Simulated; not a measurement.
**CuI: stress in a strained cell**

CuI is deformed so: equal xx and yy strain of -3 %. What stress and forces result, by LAPW, PAW and all-electron datasets made for the crystal?

Computed with an electronic-structure code (DFT PBE, scalar-relativistic, unless a step's input says otherwise).

**1. The system as given**

It takes space group P6_3mc (No. 186, hexagonal). The conventional cell has a = 4.310 Å, b = 4.310 Å, c = 7.090 Å, α = 90.00°, β = 90.00°, γ = 120.00°. Cu (site symmetry 3m) has 4 I at 2.62 to 2.73 Å as nearest neighbours. I (site symmetry 3m) is surrounded by 4 Cu at 2.62 to 2.73 Å.

As a file:

```
CELL_PARAMETERS angstrom
4.31000 0.00000 0.00000
-2.15500 3.73257 0.00000
0.00000 0.00000 7.09000
ATOMIC_POSITIONS crystal
Cu 0.33333 0.66667 0.00000
Cu 0.66667 0.33333 0.50000
I 0.33333 0.66667 0.38500
I 0.66667 0.33333 0.88500
```

Atoms are numbered in the order of the input: Cu1, Cu2, I3, I4.

**2. The deformed structure**

Space group P6_3mc before, P6_3mc after.

**3. LAPW, all electrons**

input.yaml

```yaml
crystal:
  lattice:
    - [4.1807002141, 0.0, 0.0]
    - [-2.0903501071, 3.620592591, 0.0]
    - [0.0, 0.0, 7.09]
  atoms:
    - { symbol: Cu, position: [0.3333333333, 0.6666666667, 0.0] }
    - { symbol: Cu, position: [0.6666666667, 0.3333333333, 0.5] }
    - { symbol: I, position: [0.3333333333, 0.6666666667, 0.385] }
    - { symbol: I, position: [0.6666666667, 0.3333333333, 0.885] }
kpoints:
  mp_grid: { grid: [11, 11, 6] }
  band_path:
    path:
      - [0.0, 0.0, 0.0]
      - [0.5, 0.0, 0.0]
      - [0.3333333333, 0.3333333333, 0.0]
      - [0.0, 0.0, 0.0]
      - [0.0, 0.0, 0.5]
      - [0.5, 0.0, 0.5]
      - [0.3333333333, 0.3333333333, 0.5]
      - [0.0, 0.0, 0.5]
      - [0.5, 0.0, 0.5]
    npoints: 5
scf:
  occupations: { method: fermi_dirac, width: 0.03 }
hamiltonian:
  xc: pbe
  pseudopotentials: { kind: all_electron, lapw: { basis_error: 0.001 } }
output:
  forces: true
  stress: true
  eigenvalues: true
```

Started as:

```console
$ dft run input.yaml --threads 1 --pin off --max-ram 4096MiB --backend cpu --events-out ev --progress --plain --runs-dir out
```

The program printed, shortened:

```text
LAPW: plane waves up to 8.941 Å⁻¹, error target 1.0e-3 eV per atom; small_component_spin mean_spin; Cu in spheres of 1.260 Å, 19 of its electrons in bands, Dirac shells []; I in spheres of 1.288 Å, 25 of its electrons in bands, Dirac shells []
[...]
Pseudopotentials: kind: all_electron
Pseudopotential: Cu, LAPW, valence charge 19, Koelling and Harmon's equation, gaussian nucleus
Pseudopotential: I, LAPW, valence charge 25, Koelling and Harmon's equation, gaussian nucleus
Functional definition: PBE
[...]
Crystal: 4 atoms, lattice volume = 107.319 Å³
Basis set: ecut = 304.56055074823564 eV, 1287 PW (Γ), exchange–correlation at level 2
Bands: 53, of which v1, the nominal top of the filled ones, is band 44 counted from 1 (43 counted from 0)
Symmetry: 12 space group operations
Space group: P63mc (ITA 186), of the structure as read, at distance tolerance 4.8e-5 Å
k-points: 64 of 726 (time reversal used)
[...]
SCF iter   1: F=—  HF=-477353.307970 eV  |F-HF|=—  |Δ(HF+E_count)|=         —  Δρ=1.86e-2  dr2=3.45e-1  ethr=3.89e-4  ⟨swp⟩=2.6  Hψ=22677  notcnv=0
[...]
the basis was enlarged: its passes take 295.4 KiB over the memory plan, 1 of 1 planned eigensolver slots
[...]
SCF iter  11: F=-477352.822701 eV  HF=-477352.822701 eV  |F-HF|=1.87e-8  |Δ(HF+E_count)|=   1.73e-8  Δρ=1.61e-6  dr2=5.17e-9  ethr=2.83e-11  ⟨swp⟩=3.0  Hψ=10315  notcnv=0
[...]
NSCF: frozen V_eff on 41 k-points
SCF converged after 11 iterations
Free energy (F): -477352.822701 eV
[...]
E sigma→0 (E₀):  -477352.822701 eV
Fermi energy:    10.583510 eV
[...]
--- Forces (eV/Å), atoms counted from 1 ---
  atom   1  Cu     0.00000000     0.00000000     0.31219761
  atom   2  Cu    -0.00000000    -0.00000000     0.31219761
  atom   3  I      0.00000000     0.00000000    -0.31220190
  atom   4  I     -0.00000000    -0.00000000    -0.31220190
[...]
--- Stress (GPa, compression-positive) ---
        3.729697       0.000000      -0.000000
        0.000000       3.729697       0.000000
       -0.000000       0.000000       0.026660
  P = ⅓ Tr σ = 2.4954 GPa (24.954 kbar)
--- Band table (eV; the first three rows and the last of 64) ---
[...]
```

Run time: 3 min. Hardware: 1 thread of Intel Xeon Platinum 8488C (Sapphire Rapids), shared host; peak memory 0.81 GiB.

Result: pressure 2.50 GPa; gap 1.24 eV, direct at Γ; largest force 0.312 eV/Å.

**4. PAW on the default files**

input.yaml

```yaml
crystal:
  lattice:
    - [4.1807002141, 0.0, 0.0]
    - [-2.0903501071, 3.620592591, 0.0]
    - [0.0, 0.0, 7.09]
  atoms:
    - { symbol: Cu, position: [0.3333333333, 0.6666666667, 0.0] }
    - { symbol: Cu, position: [0.6666666667, 0.3333333333, 0.5] }
    - { symbol: I, position: [0.3333333333, 0.6666666667, 0.385] }
    - { symbol: I, position: [0.6666666667, 0.3333333333, 0.885] }
kpoints:
  mp_grid: { grid: [11, 11, 6] }
scf:
  occupations: { method: fermi_dirac, width: 0.03 }
hamiltonian:
  xc: pbe
  pseudopotentials: { kind: paw }
output:
  forces: true
  stress: true
  eigenvalues: true
  efg: { contact_densities: true }
  write_density: true
  write_potential: true
  elf: true
  volumetric_format: npy
```

Started as:

```console
$ dft run input.yaml --threads 1 --pin off --max-ram 4096MiB --backend cpu --events-out ev --progress --plain --runs-dir out
```

The program printed:

```text
I: output.efg is read without spin–orbit coupling, which moves field gradients at and beside such atoms by some per cent and up to a factor of two; PAW files take it under magnetization.noncollinear and magnetization.spin_orbit
Engine: dft
Pseudopotentials: kind: paw
Pseudopotential: Cu, paw, valence charge 19, recommended cutoff 420 eV (normal)
Pseudopotential: I, paw, valence charge 17, recommended cutoff 420 eV (normal)
[... 1 set-up line as earlier in the session ...]
  parameter kappa = 0.804
  parameter beta = 0.06672455060314922
  exchange = pbe_x(kappa = kappa, mu = beta*pi^2/3)
  correlation = pbe_c(beta = beta)
Crystal: 4 atoms, lattice volume = 107.319 Å³
Basis set: ecut = 420 eV, 2057 PW (Γ), exchange–correlation on 60×60×96 points (8 copies of the dense FFT grid, shifted against one another)
Bands: 44, of which v1, the nominal top of the filled ones, is band 36 counted from 1 (35 counted from 0)
[... 2 set-up lines as earlier in the session ...]
k-points: 64 of 726 (time reversal used)
Non-local potential: Cu, projectors of the file, l = 0: 3, l = 1: 2, l = 2: 3, l = 3: 1
Non-local potential: I, projectors of the file, l = 0: 2, l = 1: 2, l = 2: 2, l = 3: 2
PAW form: soft (Blöchl's): semilocal exchange-correlation on the pseudo side does not see the compensation charge
PAW one-centre angular grid: Cu, 590 points (default); XC on 64 Gauss nodes
PAW one-centre angular grid: I, 590 points (default); XC on 64 Gauss nodes
Initial density: superposition of atomic densities (neutral atoms: chi_scale 0, normalization atom), corrected by the library's trained network
Initial wavefunctions: pseudopotential atomic-orbital guess
Functional: x = pbe(κ = 0.804, μ = 0.2195149727645171), c = pbe(β = 0.06672455060314922)
SCF iter   1: F=—  HF=-28276.635435 eV  |F-HF|=—  |Δ(HF+E_count)|=         —  Δρ=9.65e-4  dr2=6.95e-4  ethr=1.77e-3  ⟨swp⟩=8.1  Hψ=12711  notcnv=0  defer=13
preconditioner: auto → Resta (q_TF=auto, 2.553 Å⁻¹)  ε∞=6.5  [insulator: Δε(μ)=1.244 eV  Ē_g=9.169 eV  σ=0.030 eV  W_gap=1.00  n_scr=34 (ndim 8)  ℏωp=21.5 eV  f_vac=0.168  D(μ)=0.00/eV (n_scr^D=0)  ε∞_Penn≈6.5]
SCF iter   2: F=—  HF=-28276.636404 eV  |F-HF|=—  |Δ(HF+E_count)|=   9.68e-4  Δρ=1.12e-3  dr2=8.50e-4  ethr=9.66e-7  ⟨swp⟩=2.8  Hψ=5842  notcnv=0  defer=129
SCF iter   3: F=—  HF=-28276.636272 eV  |F-HF|=—  |Δ(HF+E_count)|=   1.31e-4  Δρ=3.48e-4  dr2=1.90e-4  ethr=9.66e-7  ⟨swp⟩=2.0  Hψ=3467  notcnv=0  defer=133
SCF iter   4: F=—  HF=-28276.636315 eV  |F-HF|=—  |Δ(HF+E_count)|=   4.26e-5  Δρ=1.99e-4  dr2=4.17e-5  ethr=2.64e-7  ⟨swp⟩=2.0  Hψ=3775  notcnv=0  defer=133
SCF iter   5: F=—  HF=-28276.636355 eV  |F-HF|=—  |Δ(HF+E_count)|=   4.00e-5  Δρ=4.12e-5  dr2=2.98e-6  ethr=5.79e-8  ⟨swp⟩=2.0  Hψ=3780  notcnv=0  defer=133
SCF iter   6: F=—  HF=-28276.636358 eV  |F-HF|=—  |Δ(HF+E_count)|=   3.19e-6  Δρ=2.71e-5  dr2=5.71e-7  ethr=4.14e-9  ⟨swp⟩=2.0  Hψ=4430  notcnv=0  defer=133
SCF iter   7: F=—  HF=-28276.636359 eV  |F-HF|=—  |Δ(HF+E_count)|=   4.29e-7  Δρ=2.33e-5  dr2=3.38e-7  ethr=7.93e-10  ⟨swp⟩=2.0  Hψ=3702  notcnv=0  defer=133
SCF iter   8: F=-28276.636359 eV  HF=-28276.636359 eV  |F-HF|=3.43e-8  |Δ(HF+E_count)|=   3.19e-8  Δρ=8.43e-6  dr2=5.07e-8  ethr=1.39e-10  ⟨swp⟩=13.0  Hψ=21453  notcnv=0
SCF 1 converged in 8 iterations: F = -28276.636359 eV  dr2 = 5.07e-8
SCF converged after 8 iterations
Free energy (F): -28276.636359 eV
Harris-Foulkes:  -28276.636359 eV  (|F-HF|=3.43e-8)
Internal energy: -28276.636359 eV  (E = F + TS)
E sigma→0 (E₀):  -28276.636359 eV
Fermi energy:    9.403797 eV
--- Per-component energies (eV) ---
  E_band       = -1705.415659
  E_kinetic    = 980.414341
  E_local      = -15110.038579  (includes V_loc(G=0)·N_el)
  E_nonlocal   = 625.639350
  E_hartree    = 7032.182338
  E_xc         = -431.580682
  E_vxc        = -483.616144  (∫ρ·V_xc dr)
  E_paw        = -12983.073369  (= ΣΔE_a)
  E_vpaw       = -1782.153924  (= ΣTr[D̂ρ^β])
  E_aug_tail   = 0.000592  (compensation charges beyond the density's cutoff)
  E_ewald      = -8390.180351
  E_smearing   = -0.000000  (= −TS)
  E_closure    = -0.000000  (closes the sum)
  Σ components = -28276.636359   (vs F -28276.636359, Δ=0.00e0)
--- Forces (eV/Å), atoms counted from 1 ---
  atom   1  Cu    -0.00000000    -0.00000000     0.31188215
  atom   2  Cu     0.00000000     0.00000000     0.31188215
  atom   3  I     -0.00000000    -0.00000000    -0.31185816
  atom   4  I      0.00000000     0.00000000    -0.31185816
  max |Σ_I F_I| component: 4.80e-5 eV/Å
--- Stress (GPa, compression-positive) ---
        3.718397       0.000000       0.000000
        0.000000       3.718397       0.000000
       -0.000000       0.000000       0.013539
  P = ⅓ Tr σ = 2.4834 GPa (24.834 kbar)
--- PAW observables at the nuclei: V_zz in 10²¹ V/m², potentials from the cell's mean, atoms counted from 1 ---
  atom   1  Cu V_zz =    +1.596459   η = 0.0000   by run symmetry: allowed
            electrostatic potential = -3755.892512 V   contact ρ = 147546.151089 e/Å³
  atom   2  Cu V_zz =    +1.596459   η = 0.0000   by run symmetry: allowed
            electrostatic potential = -3755.892512 V   contact ρ = 147546.151089 e/Å³
  atom   3  I  V_zz =    -1.058112   η = 0.0000   by run symmetry: allowed
            electrostatic potential = -8888.280776 V   contact ρ = 1603917.567517 e/Å³
  atom   4  I  V_zz =    -1.058112   η = 0.0000   by run symmetry: allowed
            electrostatic potential = -8888.280776 V   contact ρ = 1603917.567517 e/Å³
--- Band table (eV; the first three rows and the last of 64) ---
  k-point 0: bands = ["-102.9480", "-102.9479", "-60.3688", "-60.3688", "-60.3687", "-60.3687", "-60.3436", "-60.3435", "-37.1239", "-37.1239", "-37.1239", "-37.1239", "-37.1143", "-37.1142", "-37.1133", "-37.1133", "-37.1130", "-37.1130", "-5.5343", "-4.9976", "2.9926", "4.8044", "4.8044", "4.8300", "4.8300", "4.9963", "6.6349", "6.6349", "6.7437", "6.7437", "6.8165", "8.1263", "8.1263", "8.4946", "8.7649", "8.7649", "10.0055", "10.8384", "13.4495", "13.6479", "13.6479", "14.7043", "14.7043", "16.5228"]
  k-point 1: bands = ["-102.9480", "-102.9479", "-60.3688", "-60.3688", "-60.3687", "-60.3687", "-60.3436", "-60.3435", "-37.1239", "-37.1239", "-37.1239", "-37.1239", "-37.1143", "-37.1142", "-37.1133", "-37.1133", "-37.1130", "-37.1130", "-5.5022", "-5.0382", "3.1164", "4.8051", "4.8051", "4.8272", "4.8272", "4.8507", "6.6440", "6.6440", "6.7385", "6.7385", "6.8725", "8.1638", "8.1638", "8.1711", "8.7163", "8.7163", "10.4326", "10.8833", "13.3274", "13.6865", "13.6865", "14.5841", "14.5841", "16.0629"]
  k-point 2: bands = ["-102.9480", "-102.9479", "-60.3688", "-60.3688", "-60.3687", "-60.3687", "-60.3436", "-60.3435", "-37.1239", "-37.1239", "-37.1239", "-37.1239", "-37.1143", "-37.1143", "-37.1132", "-37.1132", "-37.1130", "-37.1130", "-5.4121", "-5.1450", "3.4605", "4.4599", "4.8076", "4.8076", "4.8204", "4.8204", "6.6676", "6.6676", "6.7226", "6.7226", "7.0375", "7.6888", "8.2700", "8.2700", "8.5884", "8.5884", "11.0073", "11.0182", "13.3462", "13.8109", "13.8109", "14.3120", "14.3120", "15.0777"]
  k-point 63: bands = ["-102.9480", "-102.9480", "-60.3688", "-60.3688", "-60.3688", "-60.3688", "-60.3436", "-60.3436", "-37.1238", "-37.1238", "-37.1236", "-37.1236", "-37.1139", "-37.1139", "-37.1132", "-37.1132", "-37.1131", "-37.1131", "-4.7477", "-4.7477", "3.1153", "3.1153", "4.0588", "4.0588", "5.0332", "5.0332", "6.5473", "6.5473", "6.7537", "6.7537", "6.8809", "6.8809", "7.0451", "7.0451", "7.5061", "7.5061", "11.8598", "11.8598", "13.7744", "13.7744", "14.5680", "14.5680", "16.5116", "16.5116"]
```

Run time: 28 s. Hardware: 1 thread of Intel Xeon Platinum 8488C (Sapphire Rapids), shared host; peak memory 0.58 GiB.

Read from it: pressure 2.48 GPa; gap on the k mesh 1.24 eV; largest force 0.312 eV/Å; Vzz Cu1 1.60 (η = 0.00), I3 -1.06 (η = 0.00) (10²¹ V/m²).

Density in a lattice plane of the grid's cell (edges 4.18 and 7.09 Å, at 0.333 of the third edge), which holds Cu and I.

Ten even steps from ' ' (0.02 e/Å³) to '@' (59.06 e/Å³):
```
                  ....      
                ..::::..    
                ..::::      
                            
                            
                            
                            
                            
                ..--::      
                ::@@%%..    
                ..--::      
                            
                            
                            
                            
                            
                            
                            
                            
                            
```
Columns run along the first of these edges and rows up along the second, over one cell in 14 and 20 even steps from the bottom left corner. Atoms in the plane (fractional): Cu at (0.67, 0.50), I at (0.67, 0.89).

ELF in the same plane.

Values, 12 rows by 8 columns:
```
0.55 0.18 0.23 0.66 0.54 0.18 0.25 0.62
0.58 0.13 0.22 0.67 0.58 0.22 0.34 0.63
0.33 0.04 0.08 0.51 0.70 0.67 0.68 0.69
0.08 0.02 0.03 0.12 0.23 0.22 0.23 0.21
0.16 0.18 0.17 0.16 0.17 0.25 0.21 0.15
0.32 0.57 0.52 0.21 0.22 0.86 0.61 0.17
0.55 0.67 0.67 0.38 0.16 0.26 0.22 0.16
0.58 0.67 0.66 0.46 0.19 0.18 0.17 0.24
0.33 0.52 0.49 0.23 0.07 0.05 0.05 0.10
0.08 0.14 0.12 0.06 0.04 0.05 0.04 0.04
0.16 0.16 0.15 0.19 0.46 0.61 0.59 0.36
0.32 0.17 0.18 0.50 0.66 0.60 0.61 0.67
```
Columns run along the first of these edges and rows up along the second, over one cell in 8 and 12 even steps from the bottom left corner. Atoms in the plane (fractional): Cu at (0.67, 0.50), I at (0.67, 0.89).

Both are smooth fields of the valence electrons: close to the nuclei they are not physical.

Outside the cores ELF peaks at 0.71 on the I–Cu line, 1.2 Å from I; 0.70 beside I, off the lines to its neighbours, 1.2 Å from I.

(Part 1 of 2 ends here.)
